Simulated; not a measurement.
# PC5: one candidate of a structure search

Aim: relax a trial structure of PC5 and see where it ends.

Method: DFT PBE, scalar-relativistic, plane waves, PAW.

## (1) Starting point

The structure is cubic, space group F-43m (No. 216). Conventional cell: a = 6.811 Å, b = 6.811 Å, c = 6.811 Å, α = 90.00°, β = 90.00°, γ = 90.00°. Around P (site symmetry -43m) lie 16 C at 2.83 to 2.95 Å. Around C (site symmetry -43m) lie 12 C at 2.82 Å and 4 P at 2.95 Å. C (site symmetry 3m) is surrounded by 6 C at 2.38 to 2.43 Å.

As a file:

```cif
data_structure
_symmetry_space_group_name_H-M 'P 1'
_symmetry_Int_Tables_number 1
_cell_length_a 4.8158
_cell_length_b 4.8158
_cell_length_c 4.8158
_cell_angle_alpha 60.000
_cell_angle_beta 60.000
_cell_angle_gamma 60.000
_cell_volume 78.97
loop_
_atom_site_label
_atom_site_type_symbol
_atom_site_fract_x
_atom_site_fract_y
_atom_site_fract_z
_atom_site_occupancy
P1 P 0.00000 0.00000 0.00000 1
C1 C 0.25000 0.25000 0.25000 1
C2 C 0.62377 0.12868 0.62377 1
C3 C 0.62377 0.62377 0.12868 1
C4 C 0.62377 0.62377 0.62377 1
C5 C 0.12868 0.62377 0.62377 1
```

A structure generator made this guess: species swapped into a database cell of TbCu5 (F-43m, No. 216), with P on the Tb sites and C on the Cu sites. Lengths come from tabulated atomic sizes and are only a guess.

## (2) The guess as it stands, on a coarse mesh

input.yaml reads:

```yaml
crystal:
  lattice:
    - [0.0, 3.40526159, 3.40526159]
    - [3.40526159, 0.0, 3.40526159]
    - [3.40526159, 3.40526159, 0.0]
  atoms:
    - { symbol: P, position: [0.0, 0.0, 0.0] }
    - { symbol: C, position: [0.25, 0.25, 0.25] }
    - { symbol: C, position: [0.62377221, 0.12868336, 0.62377221] }
    - { symbol: C, position: [0.62377221, 0.62377221, 0.12868336] }
    - { symbol: C, position: [0.62377221, 0.62377221, 0.62377221] }
    - { symbol: C, position: [0.12868336, 0.62377221, 0.62377221] }
basis:
  ecutwfc: 420
kpoints:
  mp_grid: { grid: [4, 4, 4] }
hamiltonian:
  xc: pbe
scf:
  occupations: { method: gaussian, width: 0.1 }
  lower_state_search: "off"
output:
  forces: true
  stress: true
  eigenvalues: true
```

The run is started by

```bash
$ dft run input.yaml --threads 1 --pin off --max-ram 2560MiB --backend cpu --events-out ev --progress --plain --runs-dir out
```

Standard output (excerpt; [...] marks lines left out):

```text
Warning: RAYON_NUM_THREADS=1 ignored (pool sized by the plan → 1); use --threads N
[...]
Pseudopotentials: kind: paw
Pseudopotential: P, paw, valence charge 5, recommended cutoff 420 eV (normal), P.paw
Pseudopotential: C, paw, valence charge 4, recommended cutoff 420 eV (normal), C.paw
Functional definition: PBE
[...]
Crystal: 6 atoms, lattice volume = 78.974 Å³
Basis set: ecut = 420 eV, 1471 PW (Γ), exchange–correlation on 72×72×72 points (8 copies of the dense FFT grid, shifted against one another)
Bands: 19, of which v1, the nominal top of the filled ones, is band 13 counted from 1 (12 counted from 0)
Symmetry: 24 space group operations
Space group: F-43m (ITA 216), of the structure as read, at distance tolerance 4.3e-5 Å
[...]
  atom   1  P      0.00000000    -0.00000000     0.00000000
  atom   2  C     -0.00000000    -0.00000000     0.00000000
  atom   3  C      0.22987462    -0.22987462     0.22987462
  atom   4  C      0.22987462     0.22987462    -0.22987462
  atom   5  C     -0.22987462    -0.22987462    -0.22987462
  atom   6  C     -0.22987462     0.22987462     0.22987462
[...]
--- Stress (GPa, compression-positive) ---
      -25.213007       0.000000      -0.000000
        0.000000     -25.213007       0.000000
       -0.000000       0.000000     -25.213007
  P = ⅓ Tr σ = -25.2130 GPa (-252.130 kbar)
--- Band table (eV; the first three rows and the last of 8) ---
  k-point 0: bands = ["-8.9401", "-3.4969", "-2.8002", "-2.3787", "-2.3787", "-2.3787", "-0.0962", "0.8417", "0.8417", "0.8417", "3.2088", "3.2088", "3.4251", "3.4251", "3.4251", "7.4676", "7.4676", "7.4676", "8.2937"]
[...]
```

It took 1.7 s on 1 thread of Arm Neoverse V1, shared host; peak memory 0.29 GiB.

The probe gives pressure -25.2 GPa, largest force 0.40 eV/Å, gap on this mesh none (metal). A cheap, loose relaxation comes first.

## (3) Spin check on a coarse mesh

input.yaml reads:

```yaml
crystal:
  lattice:
    - [0.0, 3.40526159, 3.40526159]
    - [3.40526159, 0.0, 3.40526159]
    - [3.40526159, 3.40526159, 0.0]
  atoms:
    - { symbol: P, position: [0.0, 0.0, 0.0] }
    - { symbol: C, position: [0.25, 0.25, 0.25], spin: 1.0 }
    - { symbol: C, position: [0.62377221, 0.12868336, 0.62377221], spin: 1.0 }
    - { symbol: C, position: [0.62377221, 0.62377221, 0.12868336], spin: 1.0 }
    - { symbol: C, position: [0.62377221, 0.62377221, 0.62377221], spin: 1.0 }
    - { symbol: C, position: [0.12868336, 0.62377221, 0.62377221], spin: 1.0 }
basis:
  ecutwfc: 420
kpoints:
  mp_grid: { grid: [4, 4, 4] }
hamiltonian:
  xc: pbe
scf:
  occupations: { method: gaussian, width: 0.1 }
  lower_state_search: "off"
output:
  forces: true
  stress: true
  eigenvalues: true
  populations: true
magnetization:
  spin_polarized: true
```

The run is started by

```bash
$ dft run input.yaml --threads 1 --pin off --max-ram 2560MiB --backend cpu --events-out ev --progress --plain --runs-dir out
```

Standard output (excerpt; [...] marks lines left out):

```text
[...]
SCF converged after 21 iterations
Magnetization: -0.0000 μB (12.5000 up, 12.5000 down)
Absolute magnetization: 0.0000 μB (∫|ρ↑−ρ↓|, with the PAW one-centre terms)
Spin contamination: 0.0000 ħ² per cell (⟨S²⟩ above its minimum at these occupations)
[...]
--- Löwdin populations: 6 sites ---
  site symbol       q [e]    m [muB]
     0      P      4.4142     0.0000
     1      C      4.0855    -0.0000
     2      C      4.0982    -0.0000
     3      C      4.0982    -0.0000
     4      C      4.0982    -0.0000
     5      C      4.0982    -0.0000
  spilling = 0.004293 (of n_electrons = 25.000000)
```

It took 8.5 s on 1 thread of Arm Neoverse V1, shared host; peak memory 0.32 GiB.

By site:

```csv
atom,Löwdin electrons
P1,4.41
C2,4.09
C3,4.10
C4,4.10
C5,4.10
C6,4.10
```

The same cell is solved with trial moments on C. The largest site moment that stays is 0.00 μB and the cell's total 0.00 μB. The workflow keeps spin only above 0.25 μB on a site, so the next run goes without spin.

(Part 1 of 3 ends here.)
